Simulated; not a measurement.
# CH₆OSiSn: one molecule under many settings

Aim: run CH₆OSiSn under a spread of inputs, and see what each costs and gives.

Computed with an electronic-structure code, Gaussian basis. Level: the settings change from run to run.

**1. The geometry**

The structure was relaxed beforehand with PBE0-D4 in a triple-zeta def2 set. Sn takes a core potential in def2 sets; no spin-orbit term is included.

SMILES `[SnH3][CH]1O[SiH2]1`, 10 atoms, charge 0, spin multiplicity 1.

Atoms are counted from 1 here; the program's logs count them from 0.

Bond lengths: Sn1–C2 2.141 Å, Sn1–H5 1.707 Å, Sn1–H6 1.707 Å, Sn1–H7 1.709 Å, C2–O3 1.490 Å, C2–Si4 1.805 Å, C2–H8 1.091 Å, O3–Si4 1.662 Å, Si4–H9 1.479 Å, Si4–H10 1.479 Å. Angles: C2–Sn1–H5 108.2°, C2–Sn1–H6 110.2°, C2–Sn1–H7 109.1°, H5–Sn1–H6 109.8°, H5–Sn1–H7 109.9°, H6–Sn1–H7 109.7°, Sn1–C2–O3 114.0°, Sn1–C2–Si4 124.4°, Sn1–C2–H8 115.0°, O3–C2–Si4 59.7°, O3–C2–H8 111.4°, Si4–C2–H8 117.9°, C2–O3–Si4 69.6°, C2–Si4–O3 50.7°, C2–Si4–H9 122.2°, C2–Si4–H10 121.7°, O3–Si4–H9 116.5°, O3–Si4–H10 117.1° and more.

Geometry (Å):

```xyz
10
CH6OSiSn
Sn   -0.28509    1.64605    0.27593
C    -0.35598   -0.48584    0.45892
O     0.94832   -1.10623    0.82367
Si    0.45504   -1.63373   -0.67341
H     0.94168    2.04333   -0.84257
H     0.05979    2.35712    1.78912
H    -1.79580    2.20801   -0.29298
H    -1.16706   -0.86843    1.08005
H     0.05759   -3.05445   -0.77331
H     1.22471   -1.15694   -1.84241
```

**2. wB97/def2-SVP**

Set apart from the defaults: atoms shaken by 0.03 Å.

in.yaml reads:

```yaml
crystal:
  periodic: [false, false, false]
  atoms:
    - {symbol: Sn, position_ang: [-0.247695, 1.652393, 0.359748]}
    - {symbol: C, position_ang: [-0.356155, -0.462497, 0.425915]}
    - {symbol: O, position_ang: [0.868692, -1.087555, 0.850141]}
    - {symbol: Si, position_ang: [0.429150, -1.640234, -0.673369]}
    - {symbol: H, position_ang: [0.956852, 2.050434, -0.765104]}
    - {symbol: H, position_ang: [0.054935, 2.365625, 1.774713]}
    - {symbol: H, position_ang: [-1.842732, 2.234730, -0.314049]}
    - {symbol: H, position_ang: [-1.178750, -0.868656, 1.093101]}
    - {symbol: H, position_ang: [0.094557, -3.040598, -0.815968]}
    - {symbol: H, position_ang: [1.278350, -1.178955, -1.846178]}
basis:
  gaussian: {orbitals: def2-SVP}
hamiltonian: {xc: {name: wB97}}
output: {forces: true}
```

Run with:

```bash
> dft run in.yaml --threads 4 --pin off --events-out ev --progress --plain --max-ram 10444MiB
```

Log:

```text
Functional definition: wB97
  name "wB97"
  cite "Chai & Head-Gordon, J. Chem. Phys. 128, 084106 (2008) doi:10.1063/1.2834918"
  cite "Becke, J. Chem. Phys. 107, 8554 (1997) doi:10.1063/1.475007"
  parameter omega = 0.4/bohr
  parameter cx1 = 1.13116
  parameter cx2 = -2.74915
  parameter cx3 = 12.0900
  parameter cx4 = -5.71642
  parameter css1 = -2.55352
  parameter css2 = 11.8926
  parameter css3 = -26.9452
  parameter css4 = 17.0927
  parameter cos1 = 3.99051
  parameter cos2 = -17.0066
  parameter cos3 = 1.07292
  parameter cos4 = 8.88211
  # The coefficients of nought are those of the uniform gas.
  exchange = spin_sum(e_x_unif_sr(omega)*poly(b97_u_x, 1, cx1, cx2, cx3, cx4)) + exact_x_lr(omega)
  correlation = spin_sum(e_c_pw_same_spin*poly(b97_u_same, 1, css1, css2, css3, css4))
      + integral(e_c_pw_opposite_spin*poly(b97_u_opposite, 1, cos1, cos2, cos3, cos4))
1136 factors; their error is unknown
395 factors; integrals over basis functions are off by at most 2.1e-5 eV
mean field evaluation 1: about -16880.2989 eV, gradient 4.1e1 eV
mean field evaluation 2: about -16879.4090 eV, gradient 4.9e1 eV
mean field evaluation 4: about -16883.8965 eV, gradient 2.0e0 eV
mean field evaluation 8: about -16883.9018 eV, gradient 6.8e-2 eV
mean field evaluation 16: about -16883.8491 eV, gradient 4.2e-5 eV
mean field -16883.84908856 eV, -620.4700097208 hartree, gradient 4.2e-5 eV, S^2 0.000000; 0 other end points of the search recorded, 0 dependent functions left out
the calculation of the forces begins
reference -16883.84907703 eV, -620.4700092969 hartree; 28, 28 occupied and 74, 74 virtual orbitals, 1136 factors
Total energy: -16883.84907703 eV, -620.4700092969 hartree
Atom 0 at    -0.247695     1.652393     0.359748 Å, force    -1.614218     0.121409    -2.106188 eV/Å
Atom 1 at    -0.356155    -0.462497     0.425915 Å, force    -1.824009    -0.263521     1.358633 eV/Å
Atom 2 at     0.868692    -1.087555     0.850141 Å, force     1.352393    -0.373353     0.274832 eV/Å
Atom 3 at     0.429150    -1.640234    -0.673369 Å, force     0.966890     0.475661    -1.126519 eV/Å
Atom 4 at     0.956852     2.050434    -0.765104 Å, force     0.169872     0.062760    -0.109070 eV/Å
Atom 5 at     0.054935     2.365625     1.774713 Å, force     0.260102     0.560940     1.408789 eV/Å
Atom 6 at    -1.842732     2.234730    -0.314049 Å, force     1.134812    -0.354268     0.535061 eV/Å
Atom 7 at    -1.178750    -0.868656     1.093101 Å, force     0.276158     0.526380    -0.810992 eV/Å
Atom 8 at     0.094557    -3.040598    -0.815968 Å, force    -0.349203    -0.659078     0.067903 eV/Å
Atom 9 at     1.278350    -1.178955    -1.846178 Å, force    -0.372796    -0.096930     0.507553 eV/Å
Dipole moment:    -0.146983    -0.177545    -0.214183 e Å
```

It took 3 s on 4 threads of Arm Neoverse V1, shared host.

Largest force 2.656 eV/Å, dipole 1.51 D.

**3. wB97X/STO-3G**

Options: coordinates scaled by 0.92.

in.yaml reads:

```yaml
crystal:
  periodic: [false, false, false]
  atoms:
    - {symbol: Sn, position_ang: [-0.262285, 1.514365, 0.253853]}
    - {symbol: C, position_ang: [-0.327497, -0.446969, 0.422203]}
    - {symbol: O, position_ang: [0.872458, -1.017732, 0.757773]}
    - {symbol: Si, position_ang: [0.418633, -1.503035, -0.619537]}
    - {symbol: H, position_ang: [0.866349, 1.879868, -0.775168]}
    - {symbol: H, position_ang: [0.055008, 2.168554, 1.645988]}
    - {symbol: H, position_ang: [-1.652137, 2.031372, -0.269539]}
    - {symbol: H, position_ang: [-1.073697, -0.798955, 0.993648]}
    - {symbol: H, position_ang: [0.052979, -2.810095, -0.711443]}
    - {symbol: H, position_ang: [1.126735, -1.064386, -1.695017]}
basis:
  gaussian: {orbitals: STO-3G}
hamiltonian: {xc: {name: wB97X}}
output: {forces: true}
```

Same command.

Log:

```text
Functional definition: wB97X
  name "wB97X"
  cite "Chai & Head-Gordon, J. Chem. Phys. 128, 084106 (2008) doi:10.1063/1.2834918"
  cite "Becke, J. Chem. Phys. 107, 8554 (1997) doi:10.1063/1.475007"
  parameter omega = 0.3/bohr
  parameter cx = 0.157706
  parameter cx1 = 0.726479
  parameter cx2 = 1.04760
  parameter cx3 = -5.70635
  parameter cx4 = 13.2794
  parameter css1 = -4.33879
  parameter css2 = 18.2308
  parameter css3 = -31.7430
  parameter css4 = 17.2901
  parameter cos1 = 2.37031
  parameter cos2 = -11.3995
  parameter cos3 = 6.58405
  parameter cos4 = -3.78132
  # The coefficients of nought are those of the uniform gas.
  exchange = spin_sum(e_x_unif_sr(omega)*poly(b97_u_x, 1 - cx, cx1, cx2, cx3, cx4)) + cx*exact_x_sr(omega)
      + exact_x_lr(omega)
  correlation = spin_sum(e_c_pw_same_spin*poly(b97_u_same, 1, css1, css2, css3, css4))
      + integral(e_c_pw_opposite_spin*poly(b97_u_opposite, 1, cos1, cos2, cos3, cos4))
694 factors; integrals over basis functions are off by at most 4.2e-5 eV
194 factors; integrals over basis functions are off by at most 1.6e-6 eV
mean field evaluation 1: about -173250.5704 eV, gradient 2.2e1 eV
mean field evaluation 2: about -173251.8516 eV, gradient 1.5e1 eV
mean field evaluation 4: about -173252.4780 eV, gradient 4.0e-1 eV
mean field evaluation 8: about -173252.4139 eV, gradient 5.8e-3 eV
mean field -173252.41390380 eV, -6366.9087762606 hartree, gradient 1.5e-5 eV, S^2 0.000000; 0 other end points of the search recorded, 0 dependent functions left out
the calculation of the forces begins
reference -173252.41388310 eV, -6366.9087755001 hartree; 42, 42 occupied and 10, 10 virtual orbitals, 694 factors
Total energy: -173252.41388310 eV, -6366.9087755001 hartree
Atom 0 at    -0.262285     1.514365     0.253853 Å, force    -0.433783     1.711381    -0.132801 eV/Å
Atom 1 at    -0.327497    -0.446969     0.422203 Å, force    -3.215024     5.174428    -0.702938 eV/Å
Atom 2 at     0.872458    -1.017732     0.757773 Å, force     8.035893     0.033748     9.513342 eV/Å
Atom 3 at     0.418633    -1.503035    -0.619537 Å, force    -0.937953    -4.713070    -8.807041 eV/Å
Atom 4 at     0.866349     1.879868    -0.775168 Å, force     0.792148     0.256170    -0.731048 eV/Å
Atom 5 at     0.055008     2.168554     1.645988 Å, force     0.216439     0.446833     0.975085 eV/Å
Atom 6 at    -1.652137     2.031372    -0.269539 Å, force    -0.917604     0.437405    -0.368556 eV/Å
Atom 7 at    -1.073697    -0.798955     0.993648 Å, force    -3.987022    -1.754424     2.613314 eV/Å
Atom 8 at     0.052979    -2.810095    -0.711443 Å, force    -0.724097    -2.378224    -0.296242 eV/Å
Atom 9 at     1.126735    -1.064386    -1.695017 Å, force     1.171002     0.785753    -2.063114 eV/Å
Dipole moment:    -0.154297    -0.053361    -0.267748 e Å
```

Wall time 2 s (4 threads of Arm Neoverse V1, shared host).

Largest force 12.453 eV/Å, dipole 1.51 D.

**4. wPBEh/def2-SVP**

This run has multiplicity 3, coordinates scaled by 1.25, the search for lower states set to full.

in.yaml reads:

```yaml
crystal:
  periodic: [false, false, false]
  atoms:
    - {symbol: Sn, position_ang: [-0.356365, 2.057561, 0.344909]}
    - {symbol: C, position_ang: [-0.444969, -0.607294, 0.573646]}
    - {symbol: O, position_ang: [1.185405, -1.382788, 1.029582]}
    - {symbol: Si, position_ang: [0.568795, -2.042167, -0.841762]}
    - {symbol: H, position_ang: [1.177104, 2.554169, -1.053218]}
    - {symbol: H, position_ang: [0.074739, 2.946405, 2.236396]}
    - {symbol: H, position_ang: [-2.244751, 2.760016, -0.366221]}
    - {symbol: H, position_ang: [-1.458827, -1.085537, 1.350065]}
    - {symbol: H, position_ang: [0.071982, -3.818064, -0.966635]}
    - {symbol: H, position_ang: [1.530890, -1.446177, -2.303013]}
basis:
  gaussian: {orbitals: def2-SVP}
magnetization: {spin_polarized: true, initial_magnetization: 2}
hamiltonian: {xc: {name: wPBEh}}
scf: {lower_state_search: full}
output: {forces: true}
```

Launched as before.

Log:

```text
Functional definition: wPBEh
  name "wPBEh"
  cite "Heyd, Scuseria & Ernzerhof, J. Chem. Phys. 118, 8207 (2003) doi:10.1063/1.1564060"
  cite "Krukau, Vydrov, Izmaylov & Scuseria, J. Chem. Phys. 125, 224106 (2006) doi:10.1063/1.2404663"
  cite "Heyd & Scuseria, J. Chem. Phys. 120, 7274 (2004) doi:10.1063/1.1668634"
  cite "Ernzerhof & Perdew, J. Chem. Phys. 109, 3313 (1998) doi:10.1063/1.476928"
  cite "Perdew, Burke & Ernzerhof, Phys. Rev. Lett. 77, 3865 (1996) doi:10.1103/PhysRevLett.77.3865"
  parent pbe
  parameter a = 0.25
  parameter omega = 0.11/bohr
  exchange = wpbe_x - a*pbe_x_sr(omega) + a*exact_x_sr(omega)
  correlation = pbe_c
1092 factors; integrals over basis functions are off by at most 1.5e-3 eV
104 factors; integrals over basis functions are off by at most 6.5e-7 eV
mean field evaluation 1: about -16860.6345 eV, gradient 3.6e1 eV
mean field evaluation 2: about -16860.6954 eV, gradient 3.6e1 eV
mean field evaluation 4: about -16864.7869 eV, gradient 2.0e1 eV
mean field evaluation 8: about -16867.1906 eV, gradient 2.5e0 eV
mean field evaluation 16: about -16867.2334 eV, gradient 8.7e-2 eV
mean field evaluation 32: about -16867.2342 eV, gradient 2.0e-3 eV
mean field evaluation 64: about -16867.0326 eV, gradient 1.5e0 eV
mean field evaluation 96: about -16866.5587 eV, gradient 7.2e0 eV
mean field evaluation 128: about -16865.3453 eV, gradient 4.7e0 eV
mean field evaluation 160: about -16798.5620 eV, gradient 8.4e1 eV
mean field evaluation 192: about -16768.8744 eV, gradient 7.9e1 eV
mean field evaluation 224: about -16867.2341 eV, gradient 3.8e-2 eV
mean field evaluation 256: about -16672.4468 eV, gradient 1.3e2 eV
mean field evaluation 288: about -16867.2342 eV, gradient 1.4e-2 eV
mean field evaluation 320: about -16797.9742 eV, gradient 8.4e1 eV
mean field evaluation 352: about -16867.2342 eV, gradient 3.1e-3 eV
mean field evaluation 384: about -16867.2341 eV, gradient 5.7e-2 eV
mean field evaluation 416: about -16867.2342 eV, gradient 2.1e-5 eV
mean field -16867.23420652 eV, -619.8594240675 hartree, gradient 9.9e-6 eV, S^2 2.032739; 16 other end points of the search recorded, 0 dependent functions left out
the calculation of the forces begins
reference -16867.23425535 eV, -619.8594258623 hartree; 29, 27 occupied and 73, 75 virtual orbitals, 1092 factors
Total energy: -16867.23425535 eV, -619.8594258623 hartree
Atom 0 at    -0.356365     2.057561     0.344909 Å, force     0.082359     1.449597    -0.256933 eV/Å
Atom 1 at    -0.444969    -0.607294     0.573646 Å, force     1.080919    -3.665593     1.114926 eV/Å
Atom 2 at     1.185405    -1.382788     1.029582 Å, force    -4.332894    -0.034065    -3.680582 eV/Å
Atom 3 at     0.568795    -2.042167    -0.841762 Å, force     0.279238     0.870133     1.426215 eV/Å
Atom 4 at     1.177104     2.554169    -1.053218 Å, force    -1.486644    -0.432678     1.323115 eV/Å
Atom 5 at     0.074739     2.946405     2.236396 Å, force    -0.323907    -0.679514    -1.600315 eV/Å
Atom 6 at    -2.244751     2.760016    -0.366221 Å, force     1.697737    -0.559382     0.570087 eV/Å
Atom 7 at    -1.458827    -1.085537     1.350065 Å, force     3.261881     1.358358    -1.755564 eV/Å
Atom 8 at     0.071982    -3.818064    -0.966635 Å, force     1.124311     2.632117     0.319270 eV/Å
Atom 9 at     1.530890    -1.446177    -2.303013 Å, force    -1.383002    -0.938971     2.539781 eV/Å
Dipole moment:    -0.138263    -0.670625    -0.378415 e Å
```

It took 26 s on 4 threads of Arm Neoverse V1, shared host; peak memory 0.47 GiB.

Largest force 5.685 eV/Å, dipole 3.76 D, ⟨S²⟩ 2.033.

**5. RPBE/def2-mTZVP**

Set apart from the defaults: coordinates scaled by 0.92, D3(BJ) with three-body dispersion.

in.yaml reads:

```yaml
crystal:
  periodic: [false, false, false]
  atoms:
    - {symbol: Sn, position_ang: [-0.262285, 1.514365, 0.253853]}
    - {symbol: C, position_ang: [-0.327497, -0.446969, 0.422203]}
    - {symbol: O, position_ang: [0.872458, -1.017732, 0.757773]}
    - {symbol: Si, position_ang: [0.418633, -1.503035, -0.619537]}
    - {symbol: H, position_ang: [0.866349, 1.879868, -0.775168]}
    - {symbol: H, position_ang: [0.055008, 2.168554, 1.645988]}
    - {symbol: H, position_ang: [-1.652137, 2.031372, -0.269539]}
    - {symbol: H, position_ang: [-1.073697, -0.798955, 0.993648]}
    - {symbol: H, position_ang: [0.052979, -2.810095, -0.711443]}
    - {symbol: H, position_ang: [1.126735, -1.064386, -1.695017]}
basis:
  gaussian: {orbitals: def2-mTZVP}
hamiltonian: {xc: {name: RPBE}, dispersion: d3bjatm}
```

Launched as before.

Log:

```text
Functional definition: RPBE
  name "RPBE"
  cite "Hammer, Hansen & Nørskov, Phys. Rev. B 59, 7413 (1999) doi:10.1103/PhysRevB.59.7413"
  cite "Perdew, Burke & Ernzerhof, Phys. Rev. Lett. 77, 3865 (1996) doi:10.1103/PhysRevLett.77.3865"
  parameter kappa = 0.804
  parameter beta = 0.06672455060314922
  exchange = rpbe_x(kappa = kappa, mu = beta*pi^2/3)
  correlation = pbe_c(beta = beta)
1191 factors; their error is unknown
mean field evaluation 1: about -16876.7473 eV, gradient 7.4e1 eV
mean field evaluation 2: about -16814.6579 eV, gradient 1.7e2 eV
mean field evaluation 4: about -16887.5985 eV, gradient 2.1e1 eV
mean field evaluation 8: about -16888.4017 eV, gradient 2.6e-1 eV
mean field evaluation 16: about -16888.3800 eV, gradient 1.3e-4 eV
mean field -16888.37997328 eV, -620.6365166630 hartree, gradient 2.1e-5 eV, S^2 0.000000; 0 other end points of the search recorded, 0 dependent functions left out
reference -16888.38002977 eV, -620.6365187388 hartree; 28, 28 occupied and 91, 91 virtual orbitals, 1191 factors
Total energy: -16889.96980003 eV, -620.6949417184 hartree
```

Run time: 1.1 s. Hardware: 4 threads of Arm Neoverse V1, shared host.

**6. r2SCANh/def2-SVP**

This run has unrestricted orbitals, density fitting with def2-universal-jkfit.

in.yaml reads:

```yaml
crystal:
  periodic: [false, false, false]
  atoms:
    - {symbol: Sn, position_ang: [-0.285092, 1.646049, 0.275927]}
    - {symbol: C, position_ang: [-0.355976, -0.485835, 0.458917]}
    - {symbol: O, position_ang: [0.948324, -1.106231, 0.823666]}
    - {symbol: Si, position_ang: [0.455036, -1.633733, -0.673410]}
    - {symbol: H, position_ang: [0.941684, 2.043335, -0.842574]}
    - {symbol: H, position_ang: [0.059791, 2.357124, 1.789117]}
    - {symbol: H, position_ang: [-1.795801, 2.208013, -0.292977]}
    - {symbol: H, position_ang: [-1.167062, -0.868430, 1.080052]}
    - {symbol: H, position_ang: [0.057586, -3.054451, -0.773308]}
    - {symbol: H, position_ang: [1.224712, -1.156942, -1.842410]}
basis:
  gaussian: {orbitals: def2-SVP, fitting: {mean_field: def2-universal-jkfit}}
magnetization: {spin_polarized: true, initial_magnetization: 0}
hamiltonian: {xc: {name: r2SCANh}}
output: {forces: true}
```

Same command.

Log:

```text
Functional definition: r2SCANh
  name "r2SCANh"
  cite "Bursch, Neugebauer, Ehlert & Grimme, J. Chem. Phys. 156, 134105 (2022) doi:10.1063/5.0086040"
  cite "Furness, Kaplan, Ning, Perdew & Sun, J. Phys. Chem. Lett. 11, 8208 (2020) doi:10.1021/acs.jpclett.0c02405"
  cite "Furness, Kaplan, Ning, Perdew & Sun, J. Phys. Chem. Lett. 11, 9248 (2020) doi:10.1021/acs.jpclett.0c03077"
  parent r2scan
  parameter a = 0.1
  parameter k0 = 0.174
  parameter k1 = 0.065
  parameter a1 = 4.9479
  exchange = (1 - a)*r2scan_x(k0 = k0, k1 = k1, a1 = a1) + a*exact_x
  correlation = r2scan_c
606 factors; integrals over basis functions are off by at most 3.6e-1 eV
mean field evaluation 1: about -16877.8180 eV, gradient 3.4e1 eV
mean field evaluation 2: about -16856.8796 eV, gradient 7.5e1 eV
mean field evaluation 4: about -16882.9642 eV, gradient 6.6e0 eV
mean field evaluation 8: about -16883.1522 eV, gradient 3.8e-2 eV
mean field -16883.15216203 eV, -620.4443981430 hartree, gradient 5.3e-5 eV, S^2 0.000000; 0 other end points of the search recorded, 0 dependent functions left out
the calculation of the forces begins
reference -16883.15217541 eV, -620.4443986349 hartree; 28, 28 occupied and 74, 74 virtual orbitals, 606 factors
Total energy: -16883.15217541 eV, -620.4443986349 hartree
Atom 0 at    -0.285092     1.646049     0.275927 Å, force    -0.000016     0.166039    -0.007519 eV/Å
Atom 1 at    -0.355976    -0.485835     0.458917 Å, force     0.115758     0.065368     0.069430 eV/Å
Atom 2 at     0.948324    -1.106231     0.823666 Å, force     0.148145     0.283003     0.587545 eV/Å
Atom 3 at     0.455036    -1.633733    -0.673410 Å, force    -0.014466    -0.418700    -0.766186 eV/Å
Atom 4 at     0.941684     2.043335    -0.842574 Å, force     0.034990     0.002814    -0.022532 eV/Å
Atom 5 at     0.059791     2.357124     1.789117 Å, force     0.015383     0.009463     0.035242 eV/Å
Atom 6 at    -1.795801     2.208013    -0.292977 Å, force    -0.036416     0.020811    -0.017495 eV/Å
Atom 7 at    -1.167062    -0.868430     1.080052 Å, force    -0.245102    -0.107494     0.177444 eV/Å
Atom 8 at     0.057586    -3.054451    -0.773308 Å, force    -0.032115    -0.045680    -0.004725 eV/Å
Atom 9 at     1.224712    -1.156942    -1.842410 Å, force     0.013839     0.024376    -0.051204 eV/Å
Dipole moment:    -0.214648    -0.125948    -0.289009 e Å
```

Run time: 3.4 s. Hardware: 4 threads of Arm Neoverse V1, shared host; peak memory 0.3 GiB.

Largest force 0.873 eV/Å, dipole 1.83 D, ⟨S²⟩ 0.000.

**7. revPBE/def2-mTZVP**

This run has charge -1, multiplicity 2, restricted open-shell orbitals, atoms shaken by 0.08 Å, density fitting with def2-universal-jkfit, D3(BJ) dispersion, the search for lower states set to light.

in.yaml reads:

```yaml
crystal:
  periodic: [false, false, false]
  atoms:
    - {symbol: Sn, position_ang: [-0.217150, 1.615371, 0.303886]}
    - {symbol: C, position_ang: [-0.153214, -0.523246, 0.510292]}
    - {symbol: O, position_ang: [1.006130, -1.173864, 1.024937]}
    - {symbol: Si, position_ang: [0.567404, -1.606112, -0.653044]}
    - {symbol: H, position_ang: [0.813887, 2.140235, -0.896358]}
    - {symbol: H, position_ang: [0.042359, 2.370196, 1.861296]}
    - {symbol: H, position_ang: [-1.715609, 2.151675, -0.414836]}
    - {symbol: H, position_ang: [-1.174121, -0.791263, 1.122538]}
    - {symbol: H, position_ang: [-0.033535, -3.011278, -0.778633]}
    - {symbol: H, position_ang: [1.105892, -1.204727, -1.841064]}
basis:
  gaussian: {orbitals: def2-mTZVP, fitting: {mean_field: def2-universal-jkfit}}
total_charge: -1
magnetization: {spin_polarized: false, initial_magnetization: 1}
hamiltonian: {xc: {name: revPBE}, dispersion: d3bj}
scf: {lower_state_search: light}
output: {forces: true}
```

Same command.

Log:

```text
Functional definition: revPBE
  name "revPBE"
  cite "Zhang & Yang, Phys. Rev. Lett. 80, 890 (1998) doi:10.1103/PhysRevLett.80.890"
  cite "Perdew, Burke & Ernzerhof, Phys. Rev. Lett. 77, 3865 (1996) doi:10.1103/PhysRevLett.77.3865"
  parameter kappa = 1.245
  parameter beta = 0.06672455060314922
  exchange = pbe_x(kappa = kappa, mu = beta*pi^2/3)
  correlation = pbe_c(beta = beta)
606 factors; integrals over basis functions are off by at most 8.8e-1 eV
mean field evaluation 1: about -16884.4270 eV, gradient 3.5e1 eV
mean field evaluation 2: about -16884.4262 eV, gradient 3.5e1 eV
mean field evaluation 4: about -16886.6079 eV, gradient 1.9e1 eV
mean field evaluation 8: about -16887.7148 eV, gradient 6.9e-1 eV
mean field evaluation 16: about -16887.7180 eV, gradient 1.8e-4 eV
mean field evaluation 32: about -16886.9461 eV, gradient 1.1e1 eV
mean field -16887.71796163 eV, -620.6121881836 hartree, gradient 6.4e-5 eV, S^2 0.750000; 4 other end points of the search recorded, 0 dependent functions left out
the calculation of the forces begins
reference -16887.71803718 eV, -620.6121909600 hartree; 29, 28 occupied and 90, 91 virtual orbitals, 606 factors
Total energy: -16888.22225704 eV, -620.6307206982 hartree
Atom 0 at    -0.217150     1.615371     0.303886 Å, force    -0.818260    -0.142464     0.429565 eV/Å
Atom 1 at    -0.153214    -0.523246     0.510292 Å, force    -3.531294     0.933390     2.492073 eV/Å
Atom 2 at     1.006130    -1.173864     1.024937 Å, force     1.014670    -0.253444     0.563614 eV/Å
Atom 3 at     0.567404    -1.606112    -0.653044 Å, force    -0.154424    -3.638381     0.922820 eV/Å
Atom 4 at     0.813887     2.140235    -0.896358 Å, force     0.961840     0.487686    -0.579783 eV/Å
Atom 5 at     0.042359     2.370196     1.861296 Å, force     0.058425     0.291264    -0.087669 eV/Å
Atom 6 at    -1.715609     2.151675    -0.414836 Å, force    -0.309896     0.328430     0.145505 eV/Å
Atom 7 at    -1.174121    -0.791263     1.122538 Å, force     1.645269     0.341064    -1.176199 eV/Å
Atom 8 at    -0.033535    -3.011278    -0.778633 Å, force     0.058083     0.439427    -0.010768 eV/Å
Atom 9 at     1.105892    -1.204727    -1.841064 Å, force     1.075588     1.213028    -2.699157 eV/Å
Dipole moment:    -0.283412     0.965917     0.198528 e Å
```

It took 3.1 s on 4 threads of Arm Neoverse V1, shared host.

Largest force 4.422 eV/Å.

(Part 1 of 2 ends here.)
